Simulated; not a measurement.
# C3H6BClO: one molecule under many settings

How do the results and run time of C3H6BClO respond when the settings are drawn wide?

Method: the settings change from run to run; program: unnamed code, Gaussian basis.

### 1 The molecule

The structure was relaxed beforehand with PBE0-D4 in a triple-zeta def2 set.

12 atoms, charge 0, spin multiplicity 1.

Atoms are counted from 1 here; the program's logs count them from 0.

Bond lengths: O1–C2 1.285 Å, O1–H7 0.971 Å, C2–B4 1.590 Å, C2–C6 1.491 Å, Cl3–B4 1.925 Å, B4–C5 1.637 Å, B4–H8 1.196 Å, C5–C6 1.557 Å, C5–H9 1.092 Å, C5–H10 1.089 Å, C6–H11 1.098 Å, C6–H12 1.093 Å. Angles: C2–O1–H7 111.8°, O1–C2–B4 138.5°, O1–C2–C6 127.8°, B4–C2–C6 93.6°, C2–B4–Cl3 87.8°, C2–B4–C5 84.6°, C2–B4–H8 127.6°, Cl3–B4–C5 106.5°, Cl3–B4–H8 112.7°, C5–B4–H8 128.6°, B4–C5–C6 89.4°, B4–C5–H9 113.9°, B4–C5–H10 117.7°, C6–C5–H9 110.9°, C6–C5–H10 114.6°, H9–C5–H10 109.1°, C2–C6–C5 90.9°, C2–C6–H11 111.1° and more.

Coordinates:

```mol
C3H6BClO
  3D, bonds by distance, orders not assigned

 12 12  0  0  0  0  0  0  0  0999 V2000
    0.5603   -1.8205   -1.0569 O   0  0
    0.1613   -0.8128   -0.3657 C   0  0
    0.8710   -0.8836    1.9777 Cl  0  0
   -0.7078   -0.5292    0.9349 B   0  0
   -0.6143    1.0368    0.4681 C   0  0
    0.4185    0.6331   -0.6246 C   0  0
    1.2159   -1.5630   -1.7250 H   0  0
   -1.6620   -1.1374    1.3218 H   0  0
   -1.5316    1.4184    0.0155 H   0  0
   -0.2464    1.7607    1.1933 H   0  0
    0.1591    0.9021   -1.6570 H   0  0
    1.4529    0.9399   -0.4484 H   0  0
  1  2  8  0
  1  7  8  0
  2  4  8  0
  2  6  8  0
  3  4  8  0
  4  5  8  0
  4  8  8  0
  5  6  8  0
  5  9  8  0
  5 10  8  0
  6 11  8  0
  6 12  8  0
M  END
```

### 2 BHLYP/def2-mTZVPP

This run has D4 dispersion, relativity set to scalar, high accuracy.

in.yaml

```yaml
crystal:
  periodic: [false, false, false]
  atoms:
    - {symbol: O, position_ang: [0.560315, -1.820452, -1.056901]}
    - {symbol: C, position_ang: [0.161346, -0.812781, -0.365674]}
    - {symbol: Cl, position_ang: [0.871017, -0.883552, 1.977705]}
    - {symbol: B, position_ang: [-0.707808, -0.529209, 0.934871]}
    - {symbol: C, position_ang: [-0.614288, 1.036800, 0.468149]}
    - {symbol: C, position_ang: [0.418461, 0.633141, -0.624575]}
    - {symbol: H, position_ang: [1.215938, -1.562969, -1.724951]}
    - {symbol: H, position_ang: [-1.661957, -1.137424, 1.321835]}
    - {symbol: H, position_ang: [-1.531609, 1.418372, 0.015522]}
    - {symbol: H, position_ang: [-0.246356, 1.760686, 1.193316]}
    - {symbol: H, position_ang: [0.159072, 0.902053, -1.656995]}
    - {symbol: H, position_ang: [1.452864, 0.939935, -0.448404]}
basis:
  gaussian: {orbitals: def2-mTZVPP}
hamiltonian: {xc: {name: BHLYP}, dispersion: d4, pseudopotentials: {relativity: scalar}}
accuracy: high
output: {forces: true}
```

Launch:

```bash
$ dft run in.yaml --threads 4 --pin off --events-out ev --progress --plain --max-ram 10444MiB
```

Log (excerpt; [...] marks lines left out):

```text
Functional definition: BHLYP
  name "BHLYP"
  cite "Becke, J. Chem. Phys. 98, 1372 (1993) doi:10.1063/1.464304"
  cite "Becke, Phys. Rev. A 38, 3098 (1988) doi:10.1103/PhysRevA.38.3098"
  cite "Lee, Yang & Parr, Phys. Rev. B 37, 785 (1988) doi:10.1103/PhysRevB.37.785"
[...]
3380 factors; integrals over basis functions are off by at most 2.1e-8 eV
[...]
mean field -18489.38799944 eV, -679.4724764221 hartree, gradient 2.0e-8 eV, S^2 0.000000; 0 other end points of the search recorded, 0 dependent functions left out
[...]
reference -18489.38802894 eV, -679.4724775063 hartree; 27, 27 occupied and 130, 130 virtual orbitals, 3380 factors
Total energy: -18489.72712735 eV, -679.4849391428 hartree
Relativity: scalar
Atom 0 at     0.560315    -1.820452    -1.056901 Å, force     0.240711     0.505735    -0.123853 eV/Å
Atom 1 at     0.161346    -0.812781    -0.365674 Å, force    -0.017301    -0.279772    -0.362176 eV/Å
Atom 2 at     0.871017    -0.883552     1.977705 Å, force     0.179165    -0.057370     0.288882 eV/Å
Atom 3 at    -0.707808    -0.529209     0.934871 Å, force    -0.263590    -0.011512     0.024328 eV/Å
Atom 4 at    -0.614288     1.036800     0.468149 Å, force    -0.173300     0.167617     0.097382 eV/Å
Atom 5 at     0.418461     0.633141    -0.624575 Å, force     0.217285     0.138274    -0.262555 eV/Å
Atom 6 at     1.215938    -1.562969    -1.724951 Å, force    -0.317185    -0.175693     0.304043 eV/Å
Atom 7 at    -1.661957    -1.137424     1.321835 Å, force     0.231268     0.149081    -0.131068 eV/Å
Atom 8 at    -1.531609     1.418372     0.015522 Å, force     0.219329    -0.071157     0.103971 eV/Å
Atom 9 at    -0.246356     1.760686     1.193316 Å, force    -0.094263    -0.179888    -0.184058 eV/Å
Atom 10 at     0.159072     0.902053    -1.656995 Å, force     0.048727    -0.083611     0.262147 eV/Å
Atom 11 at     1.452864     0.939935    -0.448404 Å, force    -0.270846    -0.101704    -0.017043 eV/Å
Dipole moment:     0.293360     0.194023    -1.098426 e Å
```

It took 10 s on 4 threads of Arm Neoverse V1, shared host; peak memory 0.83 GiB.

Largest force 0.574 eV/Å, dipole 5.54 D.

### 3 wB97X-V/def2-mTZVPP

Changes to in.yaml since step 2:

```diff
@@ -17,4 +17,2 @@
   gaussian: {orbitals: def2-mTZVPP}
-hamiltonian: {xc: {name: BHLYP}, dispersion: d4, pseudopotentials: {relativity: scalar}}
-accuracy: high
-output: {forces: true}
+hamiltonian: {xc: {name: wB97X-V}}
```

Launched as before.

Log (excerpt; [...] marks lines left out):

```text
Functional definition: wB97X-V
  name "wB97X-V"
  cite "Mardirossian & Head-Gordon, Phys. Chem. Chem. Phys. 16, 9904 (2014) doi:10.1039/C3CP54374A"
  cite "Becke, J. Chem. Phys. 107, 8554 (1997) doi:10.1063/1.475007"
  cite "Vydrov & Van Voorhis, J. Chem. Phys. 133, 244103 (2010) doi:10.1063/1.3521275"
[...]
      + integral(e_c_pw_opposite_spin*poly(b97_u_opposite, cos0, cos1)) + vv10(b, c)
1487 factors; their error is unknown
342 factors; integrals over basis functions are off by at most 7.9e-6 eV
[...]
mean field -18452.65620557 eV, -678.1226078950 hartree, gradient 2.1e-5 eV, S^2 0.000000; 0 other end points of the search recorded, 0 dependent functions left out
reference -18452.65620366 eV, -678.1226078250 hartree; 27, 27 occupied and 130, 130 virtual orbitals, 1487 factors
Total energy: -18452.65620366 eV, -678.1226078250 hartree
```

Run time: 6.5 s. Hardware: 4 threads of Arm Neoverse V1, shared host.

### 4 r2SCANh/def2-TZVPP

Changes to in.yaml since step 3:

```diff
@@ -16,3 +16,4 @@
 basis:
-  gaussian: {orbitals: def2-mTZVPP}
-hamiltonian: {xc: {name: wB97X-V}}
+  gaussian: {orbitals: def2-TZVPP}
+hamiltonian: {xc: {name: r2SCANh}}
+output: {forces: true}
```

Launched as before.

Log (excerpt; [...] marks lines left out):

```text
Functional definition: r2SCANh
  name "r2SCANh"
  cite "Bursch, Neugebauer, Ehlert & Grimme, J. Chem. Phys. 156, 134105 (2022) doi:10.1063/5.0086040"
  cite "Furness, Kaplan, Ning, Perdew & Sun, J. Phys. Chem. Lett. 11, 8208 (2020) doi:10.1021/acs.jpclett.0c02405"
  cite "Furness, Kaplan, Ning, Perdew & Sun, J. Phys. Chem. Lett. 11, 9248 (2020) doi:10.1021/acs.jpclett.0c03077"
  parent r2scan
[...]
1508 factors; their error is unknown
[...]
mean field -18452.13078245 eV, -678.1032989515 hartree, gradient 2.5e-5 eV, S^2 0.000000; 0 other end points of the search recorded, 0 dependent functions left out
[...]
reference -18452.13079381 eV, -678.1032993690 hartree; 27, 27 occupied and 254, 254 virtual orbitals, 1508 factors
Total energy: -18452.13079381 eV, -678.1032993690 hartree
Atom 0 at     0.560315    -1.820452    -1.056901 Å, force     0.142756    -0.126841    -0.178426 eV/Å
[...]
Atom 2 at     0.871017    -0.883552     1.977705 Å, force     0.085559    -0.028132     0.076516 eV/Å
Atom 3 at    -0.707808    -0.529209     0.934871 Å, force    -0.143157    -0.041700    -0.024519 eV/Å
Atom 4 at    -0.614288     1.036800     0.468149 Å, force    -0.101554     0.112626     0.088810 eV/Å
Atom 5 at     0.418461     0.633141    -0.624575 Å, force     0.107047     0.030440    -0.102300 eV/Å
Atom 6 at     1.215938    -1.562969    -1.724951 Å, force    -0.073809    -0.026857     0.074076 eV/Å
Atom 7 at    -1.661957    -1.137424     1.321835 Å, force     0.059724     0.038063    -0.014878 eV/Å
Atom 8 at    -1.531609     1.418372     0.015522 Å, force     0.067096    -0.024396     0.025606 eV/Å
Atom 9 at    -0.246356     1.760686     1.193316 Å, force    -0.023615    -0.044171    -0.055498 eV/Å
Atom 10 at     0.159072     0.902053    -1.656995 Å, force     0.023583    -0.021282     0.053815 eV/Å
Atom 11 at     1.452864     0.939935    -0.448404 Å, force    -0.064516    -0.014754    -0.019850 eV/Å
Dipole moment:     0.320781     0.173016    -1.035527 e Å
```

It took 9.5 s on 4 threads of Arm Neoverse V1, shared host; peak memory 0.94 GiB.

Largest force 0.261 eV/Å, dipole 5.27 D.

### 5 wB97X/def2-TZVPP

Set apart from the defaults: unrestricted orbitals.

Changes to in.yaml since step 4:

```diff
@@ -17,3 +17,4 @@
   gaussian: {orbitals: def2-TZVPP}
-hamiltonian: {xc: {name: r2SCANh}}
+magnetization: {spin_polarized: true, initial_magnetization: 0}
+hamiltonian: {xc: {name: wB97X}}
 output: {forces: true}
```

Launched as before.

Log (excerpt; [...] marks lines left out):

```text
Functional definition: wB97X
  name "wB97X"
  cite "Chai & Head-Gordon, J. Chem. Phys. 128, 084106 (2008) doi:10.1063/1.2834918"
  cite "Becke, J. Chem. Phys. 107, 8554 (1997) doi:10.1063/1.475007"
[...]
  # The coefficients of nought are those of the uniform gas.
[...]
      + exact_x_lr(omega)
[...]
      + integral(e_c_pw_opposite_spin*poly(b97_u_opposite, 1, cos1, cos2, cos3, cos4))
1524 factors; their error is unknown
357 factors; integrals over basis functions are off by at most 8.1e-6 eV
[...]
mean field -18455.05589280 eV, -678.2107947743 hartree, gradient 5.6e-5 eV, S^2 0.000000; 0 other end points of the search recorded, 0 dependent functions left out
[...]
reference -18455.05585808 eV, -678.2107934984 hartree; 27, 27 occupied and 254, 254 virtual orbitals, 1524 factors
Total energy: -18455.05585808 eV, -678.2107934984 hartree
[...]
Atom 2 at     0.871017    -0.883552     1.977705 Å, force     0.021343    -0.009567     0.137786 eV/Å
Atom 3 at    -0.707808    -0.529209     0.934871 Å, force     0.015958    -0.023604     0.157894 eV/Å
Atom 4 at    -0.614288     1.036800     0.468149 Å, force    -0.087195     0.117550     0.009728 eV/Å
Atom 5 at     0.418461     0.633141    -0.624575 Å, force     0.107717     0.136776    -0.118885 eV/Å
Atom 6 at     1.215938    -1.562969    -1.724951 Å, force    -0.139625    -0.060893     0.128789 eV/Å
Atom 7 at    -1.661957    -1.137424     1.321835 Å, force     0.018646     0.019656    -0.039694 eV/Å
Atom 8 at    -1.531609     1.418372     0.015522 Å, force     0.055119    -0.013194     0.021973 eV/Å
Atom 9 at    -0.246356     1.760686     1.193316 Å, force    -0.018241    -0.043305    -0.034927 eV/Å
Atom 10 at     0.159072     0.902053    -1.656995 Å, force     0.003421    -0.037880     0.083891 eV/Å
Atom 11 at     1.452864     0.939935    -0.448404 Å, force    -0.074253    -0.044932     0.008381 eV/Å
Dipole moment:     0.312312     0.177547    -1.098537 e Å
```

Wall time 24 s (4 threads of Arm Neoverse V1, shared host); peak memory 1.4 GiB.

Largest force 0.258 eV/Å, dipole 5.55 D, ⟨S²⟩ 0.000.

### 6 B3LYP/x2c-TZVPPall

This run has D3(BJ) dispersion.

Changes to in.yaml since step 5:

```diff
@@ -16,5 +16,3 @@
 basis:
-  gaussian: {orbitals: def2-TZVPP}
-magnetization: {spin_polarized: true, initial_magnetization: 0}
-hamiltonian: {xc: {name: wB97X}}
-output: {forces: true}
+  gaussian: {orbitals: x2c-TZVPPall}
+hamiltonian: {xc: {name: B3LYP}, dispersion: d3bj}
```

The command is unchanged.

Log (excerpt; [...] marks lines left out):

```text
Functional definition: B3LYP
  name "B3LYP"
  cite "Stephens, Devlin, Chabalowski & Frisch, J. Phys. Chem. 98, 11623 (1994) doi:10.1021/j100096a001"
  cite "Becke, Phys. Rev. A 38, 3098 (1988) doi:10.1103/PhysRevA.38.3098"
  cite "Lee, Yang & Parr, Phys. Rev. B 37, 785 (1988) doi:10.1103/PhysRevB.37.785"
  cite "Vosko, Wilk & Nusair, Can. J. Phys. 58, 1200 (1980) doi:10.1139/p80-159"
[...]
1512 factors; their error is unknown
[...]
mean field -18498.75049621 eV, -679.8165418321 hartree, gradient 3.6e-5 eV, S^2 0.000000; 0 other end points of the search recorded, 0 dependent functions left out
reference -18498.75078518 eV, -679.8165524518 hartree; 27, 27 occupied and 254, 254 virtual orbitals, 1512 factors
Total energy: -18499.25390360 eV, -679.8350417128 hartree
Relativity: scalar
```

Run time: 4 s. Hardware: 4 threads of Arm Neoverse V1, shared host; peak memory 0.62 GiB.

(Continued in part 2 of 2.)
